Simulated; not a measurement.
# C2H6FGeN: single points with varied inputs

How do the results and run time of C2H6FGeN respond when the settings are drawn wide?

Program: an electronic-structure code, Gaussian basis. Level of theory: the settings change from run to run. These are calculated values, not measurements.

**1. The relaxed structure**

The structure was relaxed beforehand with PBE0-D4 in a triple-zeta def2 set.

SMILES `N/C(F)=[CH]/[GeH3]`, 11 atoms, charge 0, spin multiplicity 1.

Atoms are counted from 1 here; the program's logs count them from 0.

Bond lengths: N1–C2 1.368 Å, N1–H6 1.006 Å, N1–H7 1.008 Å, C2–F3 1.341 Å, C2–C4 1.331 Å, C4–Ge5 1.924 Å, C4–H8 1.083 Å, Ge5–H9 1.538 Å, Ge5–H10 1.540 Å, Ge5–H11 1.538 Å. Angles: C2–N1–H6 115.2°, C2–N1–H7 115.0°, H6–N1–H7 114.0°, N1–C2–F3 109.6°, N1–C2–C4 130.0°, F3–C2–C4 120.3°, C2–C4–Ge5 123.1°, C2–C4–H8 117.3°, Ge5–C4–H8 119.6°, C4–Ge5–H9 107.8°, C4–Ge5–H10 111.8°, C4–Ge5–H11 111.6°, H9–Ge5–H10 108.4°, H9–Ge5–H11 109.0°, H10–Ge5–H11 108.1°.

**2. wPBEh/cc-pVTZ-DK**

Set apart from the defaults: high accuracy.

Input file in.yaml:

```yaml
crystal:
  periodic: [false, false, false]
  atoms:
    - {symbol: N, position_ang: [-1.607283, 0.942441, -1.281227]}
    - {symbol: C, position_ang: [-0.653616, 0.165370, -0.681868]}
    - {symbol: F, position_ang: [-0.596681, -1.027978, -1.291379]}
    - {symbol: C, position_ang: [0.111486, 0.415449, 0.377714]}
    - {symbol: Ge, position_ang: [1.274003, -0.899033, 1.167596]}
    - {symbol: H, position_ang: [-1.592193, 1.914225, -1.021659]}
    - {symbol: H, position_ang: [-1.726619, 0.783536, -2.269484]}
    - {symbol: H, position_ang: [0.046514, 1.404634, 0.814343]}
    - {symbol: H, position_ang: [1.805307, -0.323166, 2.491282]}
    - {symbol: H, position_ang: [2.476380, -1.219127, 0.259451]}
    - {symbol: H, position_ang: [0.528204, -2.213350, 1.455732]}
basis:
  gaussian: {orbitals: cc-pVTZ-DK}
hamiltonian: {xc: {name: wPBEh}}
accuracy: high
output: {forces: true}
```

Command:

```console
dft run in.yaml --threads 4 --pin off --events-out ev --progress --plain --max-ram 10444MiB
```

Output (excerpt; [...] marks lines left out):

```text
Functional definition: wPBEh
  name "wPBEh"
  cite "Heyd, Scuseria & Ernzerhof, J. Chem. Phys. 118, 8207 (2003) doi:10.1063/1.1564060"
  cite "Krukau, Vydrov, Izmaylov & Scuseria, J. Chem. Phys. 125, 224106 (2006) doi:10.1063/1.2404663"
  cite "Heyd & Scuseria, J. Chem. Phys. 120, 7274 (2004) doi:10.1063/1.1668634"
  cite "Ernzerhof & Perdew, J. Chem. Phys. 109, 3313 (1998) doi:10.1063/1.476928"
  cite "Perdew, Burke & Ernzerhof, Phys. Rev. Lett. 77, 3865 (1996) doi:10.1103/PhysRevLett.77.3865"
  parent pbe
[...]
4370 factors; integrals over basis functions are off by at most 2.4e-8 eV
113 factors; integrals over basis functions are off by at most 1.0e-9 eV
[...]
mean field -63482.75119028 eV, -2332.9480760887 hartree, gradient 8.7e-8 eV, S^2 0.000000; 0 other end points of the search recorded, 0 dependent functions left out
[...]
reference -63482.75119456 eV, -2332.9480762457 hartree; 33, 33 occupied and 214, 214 virtual orbitals, 4370 factors
Total energy: -63482.75119456 eV, -2332.9480762457 hartree
Relativity: scalar
Atom 0 at    -1.607283     0.942441    -1.281227 Å, force    -0.049032     0.044883    -0.017210 eV/Å
Atom 1 at    -0.653616     0.165370    -0.681868 Å, force     0.035338     0.027962     0.039784 eV/Å
Atom 2 at    -0.596681    -1.027978    -1.291379 Å, force     0.003676    -0.048511    -0.024780 eV/Å
Atom 3 at     0.111486     0.415449     0.377714 Å, force     0.014965    -0.000916     0.020067 eV/Å
Atom 4 at     1.274003    -0.899033     1.167596 Å, force     0.033246    -0.034936     0.027268 eV/Å
Atom 5 at    -1.592193     1.914225    -1.021659 Å, force     0.006838    -0.046472    -0.028543 eV/Å
Atom 6 at    -1.726619     0.783536    -2.269484 Å, force     0.019138     0.015586     0.045776 eV/Å
Atom 7 at     0.046514     1.404634     0.814343 Å, force     0.013627    -0.043510    -0.005969 eV/Å
Atom 8 at     1.805307    -0.323166     2.491282 Å, force    -0.044743    -0.054162    -0.116044 eV/Å
Atom 9 at     2.476380    -1.219127     0.259451 Å, force    -0.103248     0.025247     0.082894 eV/Å
Atom 10 at     0.528204    -2.213350     1.455732 Å, force     0.070196     0.114829    -0.023244 eV/Å
Dipole moment:    -0.233036     0.510941    -0.301614 e Å
```

It took 27 s on 4 threads of Arm Neoverse V1, shared host; peak memory 1.9 GiB.

Largest force 0.137 eV/Å, dipole 3.06 D.

**3. SPW92/cc-pVTZ**

in.yaml, as its differences from that of step 2:

```diff
@@ -15,5 +15,3 @@
 basis:
-  gaussian: {orbitals: cc-pVTZ-DK}
-hamiltonian: {xc: {name: wPBEh}}
-accuracy: high
-output: {forces: true}
+  gaussian: {orbitals: cc-pVTZ}
+hamiltonian: {xc: {name: SPW92}}
```

The command is unchanged.

Output:

```text
Functional definition: SPW92
  name "SPW92"
  cite "Dirac, Proc. Camb. Phil. Soc. 26, 376 (1930) doi:10.1017/S0305004100016108"
  cite "Slater, Phys. Rev. 81, 385 (1951) doi:10.1103/PhysRev.81.385"
  cite "Perdew & Wang, Phys. Rev. B 45, 13244 (1992) doi:10.1103/PhysRevB.45.13244"
  exchange = slater_x
  correlation = pw_c
1366 factors; their error is unknown
mean field evaluation 1: about -62751.0728 eV, gradient 8.2e1 eV
mean field evaluation 2: about -62726.5226 eV, gradient 1.2e2 eV
mean field evaluation 4: about -62763.9923 eV, gradient 1.3e1 eV
mean field evaluation 8: about -62764.2281 eV, gradient 5.7e-2 eV
mean field evaluation 16: about -62764.2054 eV, gradient 9.0e-5 eV
mean field -62764.20540548 eV, -2306.5420055450 hartree, gradient 5.3e-5 eV, S^2 0.000000; 0 other end points of the search recorded, 0 dependent functions left out
reference -62764.20544574 eV, -2306.5420070246 hartree; 33, 33 occupied and 214, 214 virtual orbitals, 1366 factors
Total energy: -62764.20544574 eV, -2306.5420070246 hartree
```

Wall time 1.5 s (4 threads of Arm Neoverse V1, shared host).

**4. revPBE/def2-TZVPP**

in.yaml, as its differences from that of step 3:

```diff
@@ -15,3 +15,3 @@
 basis:
-  gaussian: {orbitals: cc-pVTZ}
-hamiltonian: {xc: {name: SPW92}}
+  gaussian: {orbitals: def2-TZVPP}
+hamiltonian: {xc: {name: revPBE}}
```

The command is unchanged.

Output:

```text
Functional definition: revPBE
  name "revPBE"
  cite "Zhang & Yang, Phys. Rev. Lett. 80, 890 (1998) doi:10.1103/PhysRevLett.80.890"
  cite "Perdew, Burke & Ernzerhof, Phys. Rev. Lett. 77, 3865 (1996) doi:10.1103/PhysRevLett.77.3865"
  parameter kappa = 1.245
  parameter beta = 0.06672455060314922
  exchange = pbe_x(kappa = kappa, mu = beta*pi^2/3)
  correlation = pbe_c(beta = beta)
1383 factors; their error is unknown
mean field evaluation 1: about -62880.0702 eV, gradient 8.0e1 eV
mean field evaluation 2: about -62856.9007 eV, gradient 1.2e2 eV
mean field evaluation 4: about -62892.2978 eV, gradient 1.3e1 eV
mean field evaluation 8: about -62892.5493 eV, gradient 2.4e-1 eV
mean field evaluation 16: about -62892.5262 eV, gradient 5.8e-4 eV
mean field -62892.52620157 eV, -2311.2577078225 hartree, gradient 4.6e-5 eV, S^2 0.000000; 0 other end points of the search recorded, 0 dependent functions left out
reference -62892.52625113 eV, -2311.2577096438 hartree; 33, 33 occupied and 223, 223 virtual orbitals, 1383 factors
Total energy: -62892.52625113 eV, -2311.2577096438 hartree
```

Run time: 2.6 s. Hardware: 4 threads of Arm Neoverse V1, shared host.

**5. PBE/cc-pVTZ-DK**

This run has coordinates scaled by 1.05.

Input file in.yaml:

```yaml
crystal:
  periodic: [false, false, false]
  atoms:
    - {symbol: N, position_ang: [-1.687647, 0.989563, -1.345289]}
    - {symbol: C, position_ang: [-0.686297, 0.173639, -0.715962]}
    - {symbol: F, position_ang: [-0.626515, -1.079377, -1.355948]}
    - {symbol: C, position_ang: [0.117061, 0.436221, 0.396600]}
    - {symbol: Ge, position_ang: [1.337703, -0.943984, 1.225976]}
    - {symbol: H, position_ang: [-1.671803, 2.009936, -1.072742]}
    - {symbol: H, position_ang: [-1.812950, 0.822713, -2.382958]}
    - {symbol: H, position_ang: [0.048839, 1.474865, 0.855060]}
    - {symbol: H, position_ang: [1.895572, -0.339324, 2.615846]}
    - {symbol: H, position_ang: [2.600199, -1.280084, 0.272424]}
    - {symbol: H, position_ang: [0.554614, -2.324018, 1.528518]}
basis:
  gaussian: {orbitals: cc-pVTZ-DK}
hamiltonian: {xc: {name: PBE}}
```

Same command.

Output:

```text
Functional definition: PBE
  name "PBE"
  cite "Perdew, Burke & Ernzerhof, Phys. Rev. Lett. 77, 3865 (1996) doi:10.1103/PhysRevLett.77.3865"
  parent pbe
  parameter kappa = 0.804
  parameter beta = 0.06672455060314922
  exchange = pbe_x(kappa = kappa, mu = beta*pi^2/3)
  correlation = pbe_c(beta = beta)
1387 factors; their error is unknown
mean field evaluation 1: about -63469.4539 eV, gradient 7.4e1 eV
mean field evaluation 2: about -63445.3290 eV, gradient 1.1e2 eV
mean field evaluation 4: about -63480.2571 eV, gradient 1.4e1 eV
mean field evaluation 8: about -63480.5585 eV, gradient 3.5e-1 eV
mean field evaluation 16: about -63480.5317 eV, gradient 6.5e-4 eV
mean field -63480.53172045 eV, -2332.8665120765 hartree, gradient 3.8e-5 eV, S^2 0.000000; 0 other end points of the search recorded, 0 dependent functions left out
reference -63480.53176395 eV, -2332.8665136754 hartree; 33, 33 occupied and 214, 214 virtual orbitals, 1387 factors
Total energy: -63480.53176395 eV, -2332.8665136754 hartree
Relativity: scalar
```

Wall time 2.8 s (4 threads of Arm Neoverse V1, shared host).

**6. wB97/def2-mTZVPP**

Input file in.yaml:

```yaml
crystal:
  periodic: [false, false, false]
  atoms:
    - {symbol: N, position_ang: [-1.607283, 0.942441, -1.281227]}
    - {symbol: C, position_ang: [-0.653616, 0.165370, -0.681868]}
    - {symbol: F, position_ang: [-0.596681, -1.027978, -1.291379]}
    - {symbol: C, position_ang: [0.111486, 0.415449, 0.377714]}
    - {symbol: Ge, position_ang: [1.274003, -0.899033, 1.167596]}
    - {symbol: H, position_ang: [-1.592193, 1.914225, -1.021659]}
    - {symbol: H, position_ang: [-1.726619, 0.783536, -2.269484]}
    - {symbol: H, position_ang: [0.046514, 1.404634, 0.814343]}
    - {symbol: H, position_ang: [1.805307, -0.323166, 2.491282]}
    - {symbol: H, position_ang: [2.476380, -1.219127, 0.259451]}
    - {symbol: H, position_ang: [0.528204, -2.213350, 1.455732]}
basis:
  gaussian: {orbitals: def2-mTZVPP}
hamiltonian: {xc: {name: wB97}}
```

The command is unchanged.

Output (excerpt; [...] marks lines left out):

```text
Functional definition: wB97
  name "wB97"
  cite "Chai & Head-Gordon, J. Chem. Phys. 128, 084106 (2008) doi:10.1063/1.2834918"
  cite "Becke, J. Chem. Phys. 107, 8554 (1997) doi:10.1063/1.475007"
[...]
  # The coefficients of nought are those of the uniform gas.
[...]
      + integral(e_c_pw_opposite_spin*poly(b97_u_opposite, 1, cos1, cos2, cos3, cos4))
1365 factors; their error is unknown
471 factors; integrals over basis functions are off by at most 1.7e-5 eV
[...]
mean field -62901.58642388 eV, -2311.5906648509 hartree, gradient 2.2e-5 eV, S^2 0.000000; 0 other end points of the search recorded, 0 dependent functions left out
reference -62901.58641505 eV, -2311.5906645265 hartree; 33, 33 occupied and 119, 119 virtual orbitals, 1365 factors
Total energy: -62901.58641505 eV, -2311.5906645265 hartree
```

It took 4.1 s on 4 threads of Arm Neoverse V1, shared host.

(Part 1 of 2 ends here.)
